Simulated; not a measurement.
# CH5BOS2: a spread of methods and bases, part 2 of 2

Gaussian basis; the settings change from run to run. The steps go on from the part before.

### Step 7. revPBE/def2-mTZVPP

This run has unrestricted orbitals, D3(BJ) dispersion.

The input, in.yaml:

```yaml
crystal:
  periodic: [false, false, false]
  atoms:
    - {symbol: C, position_ang: [0.106612, -1.601318, -0.306289]}
    - {symbol: O, position_ang: [0.011538, -0.535482, 0.619857]}
    - {symbol: B, position_ang: [-0.041287, 0.753879, 0.223853]}
    - {symbol: S, position_ang: [-0.165520, 2.064155, 1.472173]}
    - {symbol: S, position_ang: [0.010760, 1.187344, -1.545671]}
    - {symbol: H, position_ang: [0.142612, -2.528838, 0.263463]}
    - {symbol: H, position_ang: [-0.763085, -1.620445, -0.969010]}
    - {symbol: H, position_ang: [1.014875, -1.514782, -0.909251]}
    - {symbol: H, position_ang: [-0.166022, 1.229214, 2.524694]}
    - {symbol: H, position_ang: [-0.067483, 2.514972, -1.370819]}
basis:
  gaussian: {orbitals: def2-mTZVPP}
magnetization: {spin_polarized: true, initial_magnetization: 0}
hamiltonian: {xc: {name: revPBE}, dispersion: d3bj}
output: {forces: true}
```

On the command line:

```
$ dft run in.yaml --threads 4 --pin off --events-out ev --progress --plain --max-ram 10444MiB
```

The log of the run, shortened:

```text
Functional definition: revPBE
  name "revPBE"
  cite "Zhang & Yang, Phys. Rev. Lett. 80, 890 (1998) doi:10.1103/PhysRevLett.80.890"
  cite "Perdew, Burke & Ernzerhof, Phys. Rev. Lett. 77, 3865 (1996) doi:10.1103/PhysRevLett.77.3865"
[...]
1295 factors; their error is unknown
[...]
mean field -25511.81455828 eV, -937.5418924877 hartree, gradient 6.2e-5 eV, S^2 0.000000; 0 other end points of the search recorded, 0 dependent functions left out
[...]
reference -25511.81460246 eV, -937.5418941115 hartree; 28, 28 occupied and 113, 113 virtual orbitals, 1295 factors
Total energy: -25512.41443128 eV, -937.5639374140 hartree
Atom 0 at     0.106612    -1.601318    -0.306289 Å, force     0.032466    -0.384990    -0.302378 eV/Å
Atom 1 at     0.011538    -0.535482     0.619857 Å, force    -0.022535    -0.120051     0.710877 eV/Å
Atom 2 at    -0.041287     0.753879     0.223853 Å, force    -0.013024     0.296021    -0.078179 eV/Å
Atom 3 at    -0.165520     2.064155     1.472173 Å, force    -0.032777     0.573041     0.049589 eV/Å
Atom 4 at     0.010760     1.187344    -1.545671 Å, force     0.033882    -0.230296    -0.515414 eV/Å
Atom 5 at     0.142612    -2.528838     0.263463 Å, force     0.010754    -0.268696     0.151677 eV/Å
Atom 6 at    -0.763085    -1.620445    -0.969010 Å, force    -0.231873    -0.019228    -0.187236 eV/Å
Atom 7 at     1.014875    -1.514782    -0.909251 Å, force     0.245227     0.008672    -0.170251 eV/Å
Atom 8 at    -0.166022     1.229214     2.524694 Å, force    -0.000838    -0.223286     0.304198 eV/Å
Atom 9 at    -0.067483     2.514972    -1.370819 Å, force    -0.021282     0.368813     0.037116 eV/Å
Dipole moment:     0.016672    -0.284230    -0.042475 e Å
```

Run time: 1.6 s. Hardware: 4 threads of Intel Xeon Platinum 8488C, shared host.

Largest force 0.721 eV/Å, dipole 1.38 D, ⟨S²⟩ 0.000.

### Step 8. SVWN5/aug-cc-pVTZ

Set apart from the defaults: charge -1, multiplicity 2, density fitting with cc-pVTZ-jkfit.

Changes to in.yaml since step 7:

```diff
@@ -14,5 +14,5 @@
 basis:
-  gaussian: {orbitals: def2-mTZVPP}
-magnetization: {spin_polarized: true, initial_magnetization: 0}
-hamiltonian: {xc: {name: revPBE}, dispersion: d3bj}
-output: {forces: true}
+  gaussian: {orbitals: aug-cc-pVTZ, fitting: {mean_field: cc-pVTZ-jkfit}}
+total_charge: -1
+magnetization: {spin_polarized: true, initial_magnetization: 1}
+hamiltonian: {xc: {name: SVWN5}}
```

Same command.

The log of the run:

```text
Functional definition: SVWN5
  name "SVWN5"
  cite "Dirac, Proc. Camb. Phil. Soc. 26, 376 (1930) doi:10.1017/S0305004100016108"
  cite "Slater, Phys. Rev. 81, 385 (1951) doi:10.1103/PhysRev.81.385"
  cite "Vosko, Wilk & Nusair, Can. J. Phys. 58, 1200 (1980) doi:10.1139/p80-159"
  exchange = slater_x
  correlation = vwn5_c
629 factors; integrals over basis functions are off by at most 7.2e-1 eV
mean field evaluation 1: about -25406.7653 eV, gradient 2.9e1 eV
mean field evaluation 2: about -25400.2157 eV, gradient 4.7e1 eV
mean field evaluation 4: about -25411.0405 eV, gradient 5.0e0 eV
mean field evaluation 8: about -25411.2769 eV, gradient 2.8e-1 eV
mean field evaluation 16: about -25411.2834 eV, gradient 3.8e-3 eV
mean field evaluation 32: about -25410.0170 eV, gradient 4.3e0 eV
mean field evaluation 64: about -25411.1053 eV, gradient 4.8e-3 eV
mean field -25411.28340625 eV, -933.8474407932 hartree, gradient 1.7e-5 eV, S^2 0.750011; 8 other end points of the search recorded, 0 dependent functions left out
reference -25411.28347665 eV, -933.8474433804 hartree; 29, 28 occupied and 324, 325 virtual orbitals, 629 factors
Total energy: -25411.28347665 eV, -933.8474433804 hartree
```

Run time: 12 s. Hardware: 4 threads of Intel Xeon Platinum 8488C, shared host; peak memory 1.2 GiB.

⟨S²⟩ 0.750.

### Step 9. wPBEh/cc-pVTZ-DK

Set apart from the defaults: coordinates scaled by 1.25, high accuracy, the search for lower states set to off.

The input, in.yaml:

```yaml
crystal:
  periodic: [false, false, false]
  atoms:
    - {symbol: C, position_ang: [0.133265, -2.001647, -0.382862]}
    - {symbol: O, position_ang: [0.014423, -0.669353, 0.774821]}
    - {symbol: B, position_ang: [-0.051609, 0.942349, 0.279817]}
    - {symbol: S, position_ang: [-0.206900, 2.580194, 1.840216]}
    - {symbol: S, position_ang: [0.013450, 1.484180, -1.932089]}
    - {symbol: H, position_ang: [0.178265, -3.161048, 0.329329]}
    - {symbol: H, position_ang: [-0.953856, -2.025556, -1.211263]}
    - {symbol: H, position_ang: [1.268594, -1.893478, -1.136563]}
    - {symbol: H, position_ang: [-0.207527, 1.536517, 3.155867]}
    - {symbol: H, position_ang: [-0.084353, 3.143716, -1.713524]}
basis:
  gaussian: {orbitals: cc-pVTZ-DK}
hamiltonian: {xc: {name: wPBEh}}
accuracy: high
scf: {lower_state_search: off}
output: {forces: true}
```

Same command.

The log of the run, shortened:

```text
Functional definition: wPBEh
  name "wPBEh"
  cite "Heyd, Scuseria & Ernzerhof, J. Chem. Phys. 118, 8207 (2003) doi:10.1063/1.1564060"
  cite "Krukau, Vydrov, Izmaylov & Scuseria, J. Chem. Phys. 125, 224106 (2006) doi:10.1063/1.2404663"
  cite "Heyd & Scuseria, J. Chem. Phys. 120, 7274 (2004) doi:10.1063/1.1668634"
  cite "Ernzerhof & Perdew, J. Chem. Phys. 109, 3313 (1998) doi:10.1063/1.476928"
  cite "Perdew, Burke & Ernzerhof, Phys. Rev. Lett. 77, 3865 (1996) doi:10.1103/PhysRevLett.77.3865"
  parent pbe
[...]
4073 factors; integrals over basis functions are off by at most 1.9e-8 eV
131 factors; integrals over basis functions are off by at most 2.0e-9 eV
[...]
mean field -25558.82000752 eV, -939.2693108860 hartree, gradient 1.9e-8 eV, S^2 0.000000; 0 other end points of the search recorded, 0 dependent functions left out
[...]
Atom 1 at     0.014423    -0.669353     0.774821 Å, force     0.034719     2.414685    -4.001000 eV/Å
Atom 2 at    -0.051609     0.942349     0.279817 Å, force     0.125470    -2.681593     0.426587 eV/Å
Atom 3 at    -0.206900     2.580194     1.840216 Å, force     0.256370    -5.136533     0.462038 eV/Å
Atom 4 at     0.013450     1.484180    -1.932089 Å, force    -0.325174     2.919610     3.985855 eV/Å
Atom 5 at     0.178265    -3.161048     0.329329 Å, force    -0.183473     4.274316    -2.098953 eV/Å
Atom 6 at    -0.953856    -2.025556    -1.211263 Å, force     3.629883     0.313903     2.962996 eV/Å
Atom 7 at     1.268594    -1.893478    -1.136563 Å, force    -3.831095    -0.130001     2.711450 eV/Å
Atom 8 at    -0.207527     1.536517     3.155867 Å, force     0.012092     2.337538    -3.192608 eV/Å
Atom 9 at    -0.084353     3.143716    -1.713524 Å, force     0.225446    -3.942540    -0.353684 eV/Å
Dipole moment:     0.023954    -0.363922    -0.117612 e Å
Checks for a lower state left out: stability, starts, cluster_reference, orbital_swaps, neighbouring_geometries, increment
```

Run time: 9.5 s. Hardware: 4 threads of Intel Xeon Platinum 8488C, shared host; peak memory 1.4 GiB.

Largest force 5.164 eV/Å, dipole 1.84 D.

### Step 10. HSE06/cc-pVDZ

Set apart from the defaults: density fitting with cc-pVTZ-jkfit, D3(BJ) dispersion.

The input, in.yaml:

```yaml
crystal:
  periodic: [false, false, false]
  atoms:
    - {symbol: C, position_ang: [0.106612, -1.601318, -0.306289]}
    - {symbol: O, position_ang: [0.011538, -0.535482, 0.619857]}
    - {symbol: B, position_ang: [-0.041287, 0.753879, 0.223853]}
    - {symbol: S, position_ang: [-0.165520, 2.064155, 1.472173]}
    - {symbol: S, position_ang: [0.010760, 1.187344, -1.545671]}
    - {symbol: H, position_ang: [0.142612, -2.528838, 0.263463]}
    - {symbol: H, position_ang: [-0.763085, -1.620445, -0.969010]}
    - {symbol: H, position_ang: [1.014875, -1.514782, -0.909251]}
    - {symbol: H, position_ang: [-0.166022, 1.229214, 2.524694]}
    - {symbol: H, position_ang: [-0.067483, 2.514972, -1.370819]}
basis:
  gaussian: {orbitals: cc-pVDZ, fitting: {mean_field: cc-pVTZ-jkfit}}
hamiltonian: {xc: {name: HSE06}, dispersion: d3bj}
output: {forces: true}
```

Launched as before.

The log of the run, shortened:

```text
Functional definition: HSE06
  name "HSE06"
  cite "Heyd, Scuseria & Ernzerhof, J. Chem. Phys. 118, 8207 (2003) doi:10.1063/1.1564060"
  cite "Krukau, Vydrov, Izmaylov & Scuseria, J. Chem. Phys. 125, 224106 (2006) doi:10.1063/1.2404663"
  cite "Heyd & Scuseria, J. Chem. Phys. 120, 7274 (2004) doi:10.1063/1.1668634"
  cite "Ernzerhof & Perdew, J. Chem. Phys. 109, 3313 (1998) doi:10.1063/1.476928"
  cite "Perdew, Burke & Ernzerhof, Phys. Rev. Lett. 77, 3865 (1996) doi:10.1103/PhysRevLett.77.3865"
  parent pbe
[...]
  # The whole range is PBE's own exchange, as in plane waves. The composition of these papers is wPBEh.
[...]
629 factors; integrals over basis functions are off by at most 1.0e-1 eV
629 factors; integrals over basis functions are off by at most 1.8e-7 eV
[...]
Atom 0 at     0.106612    -1.601318    -0.306289 Å, force    -0.016858     0.194193     0.144942 eV/Å
Atom 1 at     0.011538    -0.535482     0.619857 Å, force     0.000305    -0.147368     0.182239 eV/Å
Atom 2 at    -0.041287     0.753879     0.223853 Å, force     0.000218     0.059319    -0.084892 eV/Å
Atom 3 at    -0.165520     2.064155     1.472173 Å, force    -0.011753     0.308655    -0.107793 eV/Å
Atom 4 at     0.010760     1.187344    -1.545671 Å, force     0.024447    -0.281681    -0.223871 eV/Å
Atom 5 at     0.142612    -2.528838     0.263463 Å, force     0.009868    -0.256227     0.155622 eV/Å
Atom 6 at    -0.763085    -1.620445    -0.969010 Å, force    -0.229221    -0.015847    -0.190564 eV/Å
Atom 7 at     1.014875    -1.514782    -0.909251 Å, force     0.242258     0.012670    -0.173985 eV/Å
Atom 8 at    -0.166022     1.229214     2.524694 Å, force     0.000111    -0.206671     0.261847 eV/Å
Atom 9 at    -0.067483     2.514972    -1.370819 Å, force    -0.019376     0.332957     0.036455 eV/Å
Dipole moment:     0.016295    -0.295450    -0.019516 e Å
```

It took 0.85 s on 4 threads of Intel Xeon Platinum 8488C, shared host; peak memory 0.26 GiB.

Largest force 0.361 eV/Å, dipole 1.42 D.

### Step 11. All runs side by side

```tsv
level	charge	multiplicity	geometry	functions	energy (eV)	time
r2SCAN/x2c-TZVPPall	0	1	relaxed	247	-25575.342	13 s
B97/def2-SVP	0	1	relaxed	103	-25501.639	1.9 s
BCCD(T)/def2-mTZVP	0	1	shaken	121	-25474.408	5.5 s
PBE-QIDH/cc-pVTZ-DK	0	1	shaken	228	-25561.231	13 s
wB97X-V/def2-TZVPP	0	1	shaken	247	-25512.916	3.8 s
revPBE/def2-mTZVPP	0	1	relaxed	141	-25512.414	1.6 s
SVWN5/aug-cc-pVTZ	-1	2	relaxed	353	-25411.283	12 s
wPBEh/cc-pVTZ-DK	0	1	scaled	228	-25558.820	9.5 s
HSE06/cc-pVDZ	0	1	relaxed	103	-25503.204	0.85 s
```

### Step 12. Outcome

This closing draws on all 2 parts.

```
                                         quantity                      value
                                             runs                          9
                                         quickest      HSE06/cc-pVDZ, 0.85 s
                                          slowest  r2SCAN/x2c-TZVPPall, 13 s
spread of total energies, same state and geometry                    73.7 eV
                  dipole, same state and geometry             1.34 to 1.42 D
```

In words: r2SCAN/x2c-TZVPPall took 15 times as long as HSE06/cc-pVDZ. The jobs differ in tasks and options as well as level. The totals spread over 74 eV; they can't be compared across methods or bases. Some of these runs are scalar-relativistic and others not, which shifts the totals of all-electron atoms past neon by several eV an atom and more; core potentials, where a basis has them, take the core out of the total altogether. At the PBE0-D4/def2-TZVP geometry and in the same state, the sound runs without point charges leave forces up to 0.72 eV/Å (revPBE/def2-mTZVPP), against 5.4 eV/Å where the atoms were moved. At that geometry and state the dipole changes by 6 % between the lowest and highest value.
